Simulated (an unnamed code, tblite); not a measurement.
# C₆₀H₄₂: rung by rung

How do method and basis change the picture of C₆₀H₄₂ (singlet)?

Program: unnamed code, Gaussian basis. Level of theory: as each input shows. These are calculated values, not measurements.

Plan: GFN1-xTB, GFN2-xTB, PBE-D4/def2-TZVP, r2SCAN-D4/def2-TZVP, revPBE-D4/def2-TZVP, PBE-D4/def2-SVP, PBE0-D4/def2-SVP, HF/STO-3G, HF/6-31G, B3LYP-D4/6-31G, MP2/def2-SVP.

1 further run of the same task is left out (set aside as unsound or not needed). Runs told in other sessions of the task aren't counted.

### Step 1. The structure

The singlet was relaxed beforehand with r2SCAN-D4/def2-SVP.

SMILES `c1ccc(-c2ccc(-c3ccc(-c4ccc(-c5ccc(-c6ccc(-c7ccc(-c8ccc(-c9ccc(-c%10ccccc%10)cc9)cc8)cc7)cc6)cc5)cc4)cc3)cc2)cc1`, 102 atoms, charge 0, spin multiplicity 1.

Bond lengths: C1–C2 1.398 Å, C1–C60 1.398 Å, C1–H61 1.093 Å, C2–C3 1.395 Å, C2–H62 1.094 Å, C3–C4 1.408 Å, C3–H63 1.093 Å, C4–C5 1.479 Å, C4–C59 1.408 Å, C5–C6 1.409 Å, C5–C58 1.408 Å, C6–C7 1.392 Å, C6–H64 1.094 Å, C7–C8 1.408 Å, C7–H65 1.094 Å, C8–C9 1.477 Å, C8–C57 1.408 Å, C9–C10 1.409 Å and more. Angles: C2–C1–C60 119.4°, C2–C1–H61 120.3°, C60–C1–H61 120.3°, C1–C2–C3 120.3°, C1–C2–H62 120.1°, C3–C2–H62 119.6°, C2–C3–C4 121.0°, C2–C3–H63 119.5°, C4–C3–H63 119.5°, C3–C4–C5 121.0°, C3–C4–C59 118.0°, C5–C4–C59 121.0°, C4–C5–C6 121.2°, C4–C5–C58 121.2°, C6–C5–C58 117.5°, C5–C6–C7 121.3°, C5–C6–H64 119.5°, C7–C6–H64 119.2° and more.

PBE0-D4/def2-TZVP was run before; its log isn't repeated, and its numbers join the tables.

### Step 2. GFN1-xTB

Tight binding, by tblite at 300 K electronic temperature and without a spin-polarisation term:

```python
tblite.interface.Calculator('GFN1-xTB', numbers, positions, charge=0, uhf=0).singlepoint()
```

Energy -4066.0079 eV, HOMO -10.94 eV, LUMO -8.41 eV.

### Step 3. GFN2-xTB

Tight binding, by tblite at 300 K electronic temperature and without a spin-polarisation term:

```python
tblite.interface.Calculator('GFN2-xTB', numbers, positions, charge=0, uhf=0).singlepoint()
```

Energy -4077.5898 eV, HOMO -9.91 eV, LUMO -7.35 eV.

### Step 4. PBE-D4/def2-TZVP

start.molden holds the orbitals of an earlier run on this state, given as this run's starting guess.

in.yaml

```yaml
crystal:
  periodic: [false, false, false]
  atoms:
    - {symbol: C, position_ang: [20.876378, 0.050569, 0.001735]}
    - {symbol: C, position_ang: [20.169204, -0.970504, 0.643798]}
    - {symbol: C, position_ang: [18.774342, -0.990358, 0.608801]}
    - {symbol: C, position_ang: [18.052022, 0.008794, -0.071837]}
    - {symbol: C, position_ang: [16.573280, -0.013213, -0.110137]}
    - {symbol: C, position_ang: [15.825246, 1.180050, -0.133356]}
    - {symbol: C, position_ang: [14.433475, 1.159632, -0.171047]}
    - {symbol: C, position_ang: [13.722297, -0.055866, -0.180966]}
    - {symbol: C, position_ang: [12.245888, -0.077815, -0.214527]}
    - {symbol: C, position_ang: [11.515098, -1.063112, 0.478177]}
    - {symbol: C, position_ang: [10.123172, -1.079286, 0.453577]}
    - {symbol: C, position_ang: [9.392818, -0.115783, -0.270812]}
    - {symbol: C, position_ang: [7.915495, -0.131765, -0.292416]}
    - {symbol: C, position_ang: [7.173133, 1.059196, -0.420813]}
    - {symbol: C, position_ang: [5.780997, 1.045686, -0.433804]}
    - {symbol: C, position_ang: [5.061629, -0.159305, -0.309876]}
    - {symbol: C, position_ang: [3.584661, -0.170930, -0.302957]}
    - {symbol: C, position_ang: [2.868726, -1.067012, 0.513500]}
    - {symbol: C, position_ang: [1.476642, -1.066393, 0.536679]}
    - {symbol: C, position_ang: [0.734570, -0.176149, -0.262542]}
    - {symbol: C, position_ang: [-0.741986, -0.167978, -0.227497]}
    - {symbol: C, position_ang: [-1.502275, 0.069420, -1.388935]}
    - {symbol: C, position_ang: [-2.894185, 0.080112, -1.350223]}
    - {symbol: C, position_ang: [-3.595130, -0.136071, -0.147167]}
    - {symbol: C, position_ang: [-5.071932, -0.111340, -0.099786]}
    - {symbol: C, position_ang: [-5.785554, -0.876208, 0.844191]}
    - {symbol: C, position_ang: [-7.175819, -0.838831, 0.903465]}
    - {symbol: C, position_ang: [-7.922771, -0.042843, 0.013966]}
    - {symbol: C, position_ang: [-9.397284, 0.001985, 0.083899]}
    - {symbol: C, position_ang: [-10.182963, 0.102850, -1.080097]}
    - {symbol: C, position_ang: [-11.573108, 0.143932, -1.009854]}
    - {symbol: C, position_ang: [-12.244624, 0.094269, 0.227473]}
    - {symbol: C, position_ang: [-13.719378, 0.144165, 0.304297]}
    - {symbol: C, position_ang: [-14.419949, -0.517983, 1.331097]}
    - {symbol: C, position_ang: [-15.809036, -0.465924, 1.408533]}
    - {symbol: C, position_ang: [-16.566795, 0.248106, 0.460954]}
    - {symbol: C, position_ang: [-18.042388, 0.304482, 0.544857]}
    - {symbol: C, position_ang: [-18.834100, 0.325398, -0.619940]}
    - {symbol: C, position_ang: [-20.226330, 0.378878, -0.539723]}
    - {symbol: C, position_ang: [-20.860050, 0.412405, 0.706815]}
    - {symbol: C, position_ang: [-20.087223, 0.391645, 1.872574]}
    - {symbol: C, position_ang: [-18.695000, 0.339029, 1.792662]}
    - {symbol: C, position_ang: [-15.867638, 0.907089, -0.568081]}
    - {symbol: C, position_ang: [-14.478133, 0.857627, -0.643623]}
    - {symbol: C, position_ang: [-11.456835, -0.002507, 1.391151]}
    - {symbol: C, position_ang: [-10.067379, -0.051804, 1.321165]}
    - {symbol: C, position_ang: [-7.212234, 0.712512, -0.938575]}
    - {symbol: C, position_ang: [-5.821000, 0.682665, -0.990572]}
    - {symbol: C, position_ang: [-2.832423, -0.370715, 1.014086]}
    - {symbol: C, position_ang: [-1.441224, -0.391390, 0.974378]}
    - {symbol: C, position_ang: [1.450100, 0.711986, -1.087830]}
    - {symbol: C, position_ang: [2.842600, 0.717662, -1.104094]}
    - {symbol: C, position_ang: [5.802351, -1.350831, -0.182964]}
    - {symbol: C, position_ang: [7.194470, -1.337466, -0.178779]}
    - {symbol: C, position_ang: [10.125340, 0.865796, -0.968361]}
    - {symbol: C, position_ang: [11.517170, 0.886618, -0.938119]}
    - {symbol: C, position_ang: [14.469248, -1.249497, -0.155783]}
    - {symbol: C, position_ang: [15.861122, -1.228328, -0.123878]}
    - {symbol: C, position_ang: [18.778847, 1.029376, -0.714756]}
    - {symbol: C, position_ang: [20.173604, 1.051306, -0.676200]}
    - {symbol: H, position_ang: [21.969376, 0.066866, 0.030455]}
    - {symbol: H, position_ang: [20.707916, -1.752341, 1.186869]}
    - {symbol: H, position_ang: [18.233424, -1.778755, 1.139349]}
    - {symbol: H, position_ang: [16.343214, 2.142073, -0.083003]}
    - {symbol: H, position_ang: [13.883687, 2.105265, -0.150507]}
    - {symbol: H, position_ang: [12.047785, -1.805470, 1.081016]}
    - {symbol: H, position_ang: [9.590657, -1.832403, 1.043049]}
    - {symbol: H, position_ang: [7.694860, 2.019270, -0.469479]}
    - {symbol: H, position_ang: [5.238462, 1.993746, -0.497711]}
    - {symbol: H, position_ang: [3.414713, -1.761531, 1.158248]}
    - {symbol: H, position_ang: [0.951256, -1.780833, 1.176781]}
    - {symbol: H, position_ang: [-0.993209, 0.210009, -2.346968]}
    - {symbol: H, position_ang: [-3.449081, 0.223128, -2.281454]}
    - {symbol: H, position_ang: [-5.244150, -1.541279, 1.523170]}
    - {symbol: H, position_ang: [-7.697835, -1.469201, 1.629671]}
    - {symbol: H, position_ang: [-9.695664, 0.107434, -2.059488]}
    - {symbol: H, position_ang: [-12.152003, 0.177799, -1.937037]}
    - {symbol: H, position_ang: [-13.868854, -1.116980, 2.061290]}
    - {symbol: H, position_ang: [-16.321249, -1.021384, 2.199187]}
    - {symbol: H, position_ang: [-18.351185, 0.271707, -1.600145]}
    - {symbol: H, position_ang: [-20.821703, 0.382792, -1.457759]}
    - {symbol: H, position_ang: [-21.950972, 0.454062, 0.769470]}
    - {symbol: H, position_ang: [-20.572062, 0.429143, 2.852766]}
    - {symbol: H, position_ang: [-18.100357, 0.351918, 2.710907]}
    - {symbol: H, position_ang: [-16.421666, 1.501164, -1.300306]}
    - {symbol: H, position_ang: [-13.968177, 1.417925, -1.432171]}
    - {symbol: H, position_ang: [-11.940324, 0.000075, 2.371971]}
    - {symbol: H, position_ang: [-9.485581, -0.090222, 2.246706]}
    - {symbol: H, position_ang: [-7.759389, 1.369199, -1.621708]}
    - {symbol: H, position_ang: [-5.303989, 1.322007, -1.712139]}
    - {symbol: H, position_ang: [-3.336415, -0.498722, 1.975725]}
    - {symbol: H, position_ang: [-0.882514, -0.542279, 1.902628]}
    - {symbol: H, position_ang: [0.904225, 1.426069, -1.711044]}
    - {symbol: H, position_ang: [3.367736, 1.415311, -1.762724]}
    - {symbol: H, position_ang: [5.276977, -2.308943, -0.124124]}
    - {symbol: H, position_ang: [7.733980, -2.287155, -0.122198]}
    - {symbol: H, position_ang: [9.596541, 1.605645, -1.577533]}
    - {symbol: H, position_ang: [12.053489, 1.643644, -1.519226]}
    - {symbol: H, position_ang: [13.949696, -2.211054, -0.202907]}
    - {symbol: H, position_ang: [16.409437, -2.174515, -0.146694]}
    - {symbol: H, position_ang: [18.243291, 1.801478, -1.274014]}
    - {symbol: H, position_ang: [20.716526, 1.849315, -1.190769]}
basis:
  gaussian: {orbitals: def2-TZVP, fitting: {mean_field: def2-universal-jkfit}, initial_orbitals: start.molden}
hamiltonian: {xc: pbe, dispersion: d4}
scf: {omitted_lower_state_checks: [starts]}
output: {forces: true, orbitals: {seedname: orbitals}}
```

Started as:

```console
$ dft run in.yaml --threads 11 --pin off --events-out ev --progress --plain --max-ram 110592MiB --backend cuda --devices 0, --max-vram 75GiB
```

Output, shortened:

```text
Functional definition: PBE
  name "PBE"
  cite "Perdew, Burke & Ernzerhof, Phys. Rev. Lett. 77, 3865 (1996) doi:10.1103/PhysRevLett.77.3865"
  parent pbe
[...]
5256 factors; integrals over basis functions are off by at most 3.0e-1 eV
[...]
mean field -62846.55566693 eV, -2309.5683218341 hartree, gradient 2.0e-5 eV, S^2 0.000000; 0 other end points of the search recorded, 0 dependent functions left out
[...]
reference -62846.55585843 eV, -2309.5683288716 hartree; 201, 201 occupied and 1911, 1911 virtual orbitals, 5256 factors
Total energy: -62850.82127255 eV, -2309.7250799494 hartree
Atom 0 at    20.876378     0.050569     0.001735 Å, force    -0.001178     0.003522     0.005213 eV/Å
Atom 1 at    20.169204    -0.970504     0.643798 Å, force    -0.006504     0.004687     0.010419 eV/Å
Atom 2 at    18.774342    -0.990358     0.608801 Å, force     0.011022     0.023288    -0.016080 eV/Å
Atom 3 at    18.052022     0.008794    -0.071837 Å, force     0.008633    -0.000922    -0.001208 eV/Å
Atom 4 at    16.573280    -0.013213    -0.110137 Å, force    -0.033967    -0.000663     0.000603 eV/Å
Atom 5 at    15.825246     1.180050    -0.133356 Å, force    -0.006811    -0.038600     0.003519 eV/Å
Atom 6 at    14.433475     1.159632    -0.171047 Å, force     0.013750    -0.036820     0.011093 eV/Å
Atom 7 at    13.722297    -0.055866    -0.180966 Å, force     0.018119     0.000225    -0.002295 eV/Å
[...]
Atom 86 at   -11.940324     0.000075     2.371971 Å, force     0.019629    -0.004061    -0.073994 eV/Å
Atom 87 at    -9.485581    -0.090222     2.246706 Å, force    -0.032210     0.000235    -0.074650 eV/Å
Atom 88 at    -7.759389     1.369199    -1.621708 Å, force     0.032977    -0.058227     0.060521 eV/Å
Atom 89 at    -5.303989     1.322007    -1.712139 Å, force    -0.024663    -0.063120     0.064680 eV/Å
Atom 90 at    -3.336415    -0.498722     1.975725 Å, force     0.013806     0.003376    -0.071518 eV/Å
Atom 91 at    -0.882514    -0.542279     1.902628 Å, force    -0.027340     0.015917    -0.076486 eV/Å
Atom 92 at     0.904225     1.426069    -1.711044 Å, force     0.025577    -0.050596     0.048889 eV/Å
Atom 93 at     3.367736     1.415311    -1.762724 Å, force    -0.025055    -0.054846     0.045017 eV/Å
Atom 94 at     5.276977    -2.308943    -0.124124 Å, force     0.029380     0.090662    -0.007223 eV/Å
Atom 95 at     7.733980    -2.287155    -0.122198 Å, force    -0.022654     0.082478    -0.000538 eV/Å
Atom 96 at     9.596541     1.605645    -1.577533 Å, force     0.033499    -0.081930     0.071263 eV/Å
Atom 97 at    12.053489     1.643644    -1.519226 Å, force    -0.037998    -0.081981     0.062050 eV/Å
Atom 98 at    13.949696    -2.211054    -0.202907 Å, force     0.026642     0.079623     0.006853 eV/Å
Atom 99 at    16.409437    -2.174515    -0.146694 Å, force    -0.030421     0.078660     0.001223 eV/Å
Atom 100 at    18.243291     1.801478    -1.274014 Å, force     0.026514    -0.057466     0.036848 eV/Å
Atom 101 at    20.716526     1.849315    -1.190769 Å, force    -0.036856    -0.053999     0.038240 eV/Å
Dipole moment:    -0.000106     0.011055     0.013394 e Å
Checks for a lower state left out: starts
```

Run time: 13 s. Hardware: 1 × H100 with 11 threads of AMD EPYC 7R13, shared host; peak host memory 2 GiB.

From the report: HOMO -5.09 eV, LUMO -2.54 eV.

### Step 5. r2SCAN-D4/def2-TZVP

Edit in.yaml of step 4 so:

```diff
@@ -107,4 +107,4 @@
   gaussian: {orbitals: def2-TZVP, fitting: {mean_field: def2-universal-jkfit}, initial_orbitals: start.molden}
-hamiltonian: {xc: pbe, dispersion: d4}
+hamiltonian: {xc: r2scan, dispersion: d4}
 scf: {omitted_lower_state_checks: [starts]}
-output: {forces: true, orbitals: {seedname: orbitals}}
+output: {orbitals: {seedname: orbitals}}
```

Same command.

Output:

```text
Functional definition: r2SCAN
  name "r2SCAN"
  cite "Furness, Kaplan, Ning, Perdew & Sun, J. Phys. Chem. Lett. 11, 8208 (2020) doi:10.1021/acs.jpclett.0c02405"
  cite "Furness, Kaplan, Ning, Perdew & Sun, J. Phys. Chem. Lett. 11, 9248 (2020) doi:10.1021/acs.jpclett.0c03077"
  parent r2scan
  parameter k0 = 0.174
  parameter k1 = 0.065
  parameter a1 = 4.9479
  exchange = r2scan_x(k0 = k0, k1 = k1, a1 = a1)
  correlation = r2scan_c
these checks for a lower state are left out or cut short: starts
5256 factors; integrals over basis functions are off by at most 3.0e-1 eV
mean field evaluation 1: about -62891.5626 eV, gradient 1.5e1 eV
mean field evaluation 2: about -62891.9279 eV, gradient 3.5e-1 eV
mean field evaluation 4: about -62891.9932 eV, gradient 2.8e-3 eV
mean field -62891.99319126 eV, -2311.2381200547 hartree, gradient 2.4e-5 eV, S^2 0.000000; 0 other end points of the search recorded, 0 dependent functions left out
reference -62891.99324446 eV, -2311.2381220099 hartree; 201, 201 occupied and 1911, 1911 virtual orbitals, 5256 factors
Total energy: -62893.24095177 eV, -2311.2839744076 hartree
Checks for a lower state left out: starts
```

Run time: 12 s. Hardware: 1 × H100 with 11 threads of AMD EPYC 7R13, shared host; peak host memory 2.1 GiB.

Report: HOMO -5.20 eV, LUMO -2.45 eV.

### Step 6. revPBE-D4/def2-TZVP

Edit in.yaml of step 5 so:

```diff
@@ -107,3 +107,3 @@
   gaussian: {orbitals: def2-TZVP, fitting: {mean_field: def2-universal-jkfit}, initial_orbitals: start.molden}
-hamiltonian: {xc: r2scan, dispersion: d4}
+hamiltonian: {xc: {name: revPBE}, dispersion: d4}
 scf: {omitted_lower_state_checks: [starts]}
```

Same command.

Output:

```text
Functional definition: revPBE
  name "revPBE"
  cite "Zhang & Yang, Phys. Rev. Lett. 80, 890 (1998) doi:10.1103/PhysRevLett.80.890"
  cite "Perdew, Burke & Ernzerhof, Phys. Rev. Lett. 77, 3865 (1996) doi:10.1103/PhysRevLett.77.3865"
  parameter kappa = 1.245
  parameter beta = 0.06672455060314922
  exchange = pbe_x(kappa = kappa, mu = beta*pi^2/3)
  correlation = pbe_c(beta = beta)
these checks for a lower state are left out or cut short: starts
5256 factors; integrals over basis functions are off by at most 3.0e-1 eV
mean field evaluation 1: about -62909.3021 eV, gradient 3.1e1 eV
mean field evaluation 2: about -62910.0504 eV, gradient 8.9e-1 eV
mean field evaluation 4: about -62909.9804 eV, gradient 6.5e-3 eV
mean field -62909.98039584 eV, -2311.8991376307 hartree, gradient 2.5e-5 eV, S^2 0.000000; 0 other end points of the search recorded, 0 dependent functions left out
reference -62909.98064035 eV, -2311.8991466163 hartree; 201, 201 occupied and 1911, 1911 virtual orbitals, 5256 factors
Total energy: -62922.86403350 eV, -2312.3726025820 hartree
Checks for a lower state left out: starts
```

Wall time 11 s (1 × H100 with 11 threads of AMD EPYC 7R13, shared host); peak host memory 2 GiB.

Report: HOMO -5.01 eV, LUMO -2.44 eV.

### Step 7. PBE-D4/def2-SVP

Edit in.yaml of step 6 so:

```diff
@@ -106,4 +106,4 @@
 basis:
-  gaussian: {orbitals: def2-TZVP, fitting: {mean_field: def2-universal-jkfit}, initial_orbitals: start.molden}
-hamiltonian: {xc: {name: revPBE}, dispersion: d4}
+  gaussian: {orbitals: def2-SVP, fitting: {mean_field: def2-universal-jkfit}, initial_orbitals: start.molden}
+hamiltonian: {xc: pbe, dispersion: d4}
 scf: {omitted_lower_state_checks: [starts]}
```

The command is unchanged.

Output:

```text
Functional definition: PBE
  name "PBE"
  cite "Perdew, Burke & Ernzerhof, Phys. Rev. Lett. 77, 3865 (1996) doi:10.1103/PhysRevLett.77.3865"
  parent pbe
  parameter kappa = 0.804
  parameter beta = 0.06672455060314922
  exchange = pbe_x(kappa = kappa, mu = beta*pi^2/3)
  correlation = pbe_c(beta = beta)
these checks for a lower state are left out or cut short: starts
5256 factors; integrals over basis functions are off by at most 2.2e-1 eV
mean field evaluation 1: about -62780.0301 eV, gradient 2.2e1 eV
mean field evaluation 2: about -62781.3439 eV, gradient 9.4e-1 eV
mean field evaluation 4: about -62781.2883 eV, gradient 4.7e-3 eV
mean field -62781.28829498 eV, -2307.1697901549 hartree, gradient 2.5e-5 eV, S^2 0.000000; 0 other end points of the search recorded, 0 dependent functions left out
reference -62781.28843817 eV, -2307.1697954172 hartree; 201, 201 occupied and 849, 849 virtual orbitals, 5256 factors
Total energy: -62785.55385230 eV, -2307.3265464950 hartree
Checks for a lower state left out: starts
```

Wall time 6.5 s (1 × H100 with 11 threads of AMD EPYC 7R13, shared host); peak host memory 1.4 GiB.

Report: HOMO -5.06 eV, LUMO -2.46 eV.

### Step 8. PBE0-D4/def2-SVP

Edit in.yaml of step 7 so:

```diff
@@ -107,3 +107,3 @@
   gaussian: {orbitals: def2-SVP, fitting: {mean_field: def2-universal-jkfit}, initial_orbitals: start.molden}
-hamiltonian: {xc: pbe, dispersion: d4}
+hamiltonian: {xc: pbe0, dispersion: d4}
 scf: {omitted_lower_state_checks: [starts]}
```

The command is unchanged.

Output:

```text
Functional definition: PBE0
  name "PBE0"
  cite "Adamo & Barone, J. Chem. Phys. 110, 6158 (1999) doi:10.1063/1.478522"
  cite "Perdew, Burke & Ernzerhof, Phys. Rev. Lett. 77, 3865 (1996) doi:10.1103/PhysRevLett.77.3865"
  parent pbe
  parameter a = 0.25
  parameter kappa = 0.804
  parameter beta = 0.06672455060314922
  exchange = (1 - a)*pbe_x(kappa = kappa, mu = beta*pi^2/3) + a*exact_x
  correlation = pbe_c(beta = beta)
these checks for a lower state are left out or cut short: starts
5256 factors; integrals over basis functions are off by at most 2.2e-1 eV
mean field evaluation 1: about -62787.1756 eV, gradient 1.6e1 eV
mean field evaluation 2: about -62787.8156 eV, gradient 4.5e-1 eV
mean field evaluation 4: about -62787.7661 eV, gradient 8.2e-4 eV
mean field -62787.76613839 eV, -2307.4078465095 hartree, gradient 1.2e-5 eV, S^2 0.000000; 0 other end points of the search recorded, 0 dependent functions left out
reference -62787.76625356 eV, -2307.4078507416 hartree; 201, 201 occupied and 849, 849 virtual orbitals, 5256 factors
Total energy: -62791.43761883 eV, -2307.5427709268 hartree
Checks for a lower state left out: starts
```

Run time: 8 s. Hardware: 1 × H100 with 11 threads of AMD EPYC 7R13, shared host; peak host memory 1.4 GiB.

HOMO -5.86 eV, LUMO -1.79 eV.

### Step 9. HF/STO-3G

Edit in.yaml of step 8 so:

```diff
@@ -106,4 +106,4 @@
 basis:
-  gaussian: {orbitals: def2-SVP, fitting: {mean_field: def2-universal-jkfit}, initial_orbitals: start.molden}
-hamiltonian: {xc: pbe0, dispersion: d4}
+  gaussian: {orbitals: STO-3G}
+hamiltonian: {xc: hf}
 scf: {omitted_lower_state_checks: [starts]}
```

Same command.

Output:

```text
Functional definition: HF
  name "HF"
  cite "Fock, Z. Phys. 61, 126 (1930) doi:10.1007/BF01340294"
  parent pbe
  exchange = exact_x
  correlation = 0
these checks for a lower state are left out or cut short: starts
4917 factors; integrals over basis functions are off by at most 4.6e-5 eV
mean field evaluation 1: about -61720.8139 eV, gradient 5.1e1 eV
mean field evaluation 2: about -61723.7045 eV, gradient 5.0e1 eV
mean field evaluation 4: about -61734.0483 eV, gradient 3.6e0 eV
mean field evaluation 8: about -61734.0860 eV, gradient 8.7e-5 eV
mean field -61734.08598292 eV, -2268.6858150059 hartree, gradient 8.7e-5 eV, S^2 0.000000; 0 other end points of the search recorded, 0 dependent functions left out
reference -61734.08598292 eV, -2268.6858150059 hartree; 201, 201 occupied and 141, 141 virtual orbitals, 4917 factors
Total energy: -61734.08598292 eV, -2268.6858150059 hartree
Checks for a lower state left out: starts
```

Run time: 2.2 s. Hardware: 1 × H100 with 11 threads of AMD EPYC 7R13, shared host; peak host memory 1.2 GiB.

Report: HOMO -5.36 eV, LUMO 4.69 eV.

### Step 10. HF/6-31G

Edit in.yaml of step 9 so:

```diff
@@ -106,3 +106,3 @@
 basis:
-  gaussian: {orbitals: STO-3G}
+  gaussian: {orbitals: 6-31G, fitting: {mean_field: def2-universal-jkfit}}
 hamiltonian: {xc: hf}
```

Same command.

Output:

```text
Functional definition: HF
  name "HF"
  cite "Fock, Z. Phys. 61, 126 (1930) doi:10.1007/BF01340294"
  parent pbe
  exchange = exact_x
  correlation = 0
these checks for a lower state are left out or cut short: starts
5256 factors; integrals over basis functions are off by at most 3.5e-2 eV
mean field evaluation 1: about -62451.7364 eV, gradient 7.6e1 eV
mean field evaluation 2: about -62471.4958 eV, gradient 1.9e1 eV
mean field evaluation 4: about -62473.0066 eV, gradient 1.3e0 eV
mean field -62473.01560705 eV, -2295.8409778283 hartree, gradient 5.2e-5 eV, S^2 0.000000; 0 other end points of the search recorded, 0 dependent functions left out
reference -62473.01560705 eV, -2295.8409778283 hartree; 201, 201 occupied and 423, 423 virtual orbitals, 5256 factors
Total energy: -62473.01560705 eV, -2295.8409778283 hartree
Checks for a lower state left out: starts
```

Run time: 2.6 s. Hardware: 1 × H100 with 11 threads of AMD EPYC 7R13, shared host; peak host memory 1.2 GiB.

Report: HOMO -7.07 eV, LUMO 1.74 eV.

(Part 1 of 2 ends here.)
